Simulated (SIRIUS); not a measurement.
# RbAu under changes of volume

One of the cells (35.098 Å³/atom); the others are scaled copies at fixed shape and fractional positions:

```
CELL_PARAMETERS angstrom
4.12514 0.00000 0.00000
0.00000 4.12514 0.00000
0.00000 0.00000 4.12514
ATOMIC_POSITIONS crystal
Au 0.00000 0.00000 0.00000
Rb 0.50000 0.50000 0.50000
```

```yaml
Program: SIRIUS 7.10.0
Functional: PBEsol
Potentials_or_basis: PseudoDojo 0.4.1 PBEsol standard (scalar relativistic)
Cutoff: 1054 eV
Density_cutoff: 4214 eV
k_mesh: 7 × 7 × 7
Occupations: fermi-dirac, width 0.05 eV
Spin: no spin polarisation
```

```tsv
volume (Å³/atom)	energy over the lowest point (meV/atom)	pressure (GPa)	gap on the mesh (eV)
32.345	0.00	0.1	1.01
33.034	0.35	-0.3	1.02
33.722	2.06	-0.5	1.04
35.098	8.87	-1.0	1.07
35.786	13.72	-1.2	1.08
36.475	?	?	?
```

Task: What does the run at 36.475 Å³/atom give?

Result: Energy over the lowest point 19.36 meV/atom; pressure -1.4 GPa; gap on the mesh 1.10 eV.

Worked out: A Birch-Murnaghan fit of order 3 (a polynomial in V^(-2/3)) to the other rows has its minimum at 32.52 Å³/atom with B0 = V·E''(V) = 16.3 GPa and B' = 5.0. It gives 19.38 meV/atom at 36.475 Å³/atom, against the run's 19.36, and -dE/dV = -1.4 GPa, against -1.4. A straight line through the other rows of the gap, of slope 0.726 eV per unit of ln V, extrapolates to 1.10 eV, against the run's 1.10.

Energies are extrapolated to zero smearing.

Caveats: spin-orbit coupling is left out, which moves the levels of the heavy elements; an odd mesh through Γ misses points on the zone boundary, where band edges often lie.

Timing: 6 timed runs behind this (PBEsol single point; inputs of 2 atoms) took 49 to 52 s of wall time each (median 49 s), on one thread of Arm Neoverse V2. The hosts were shared, so the times are rough.
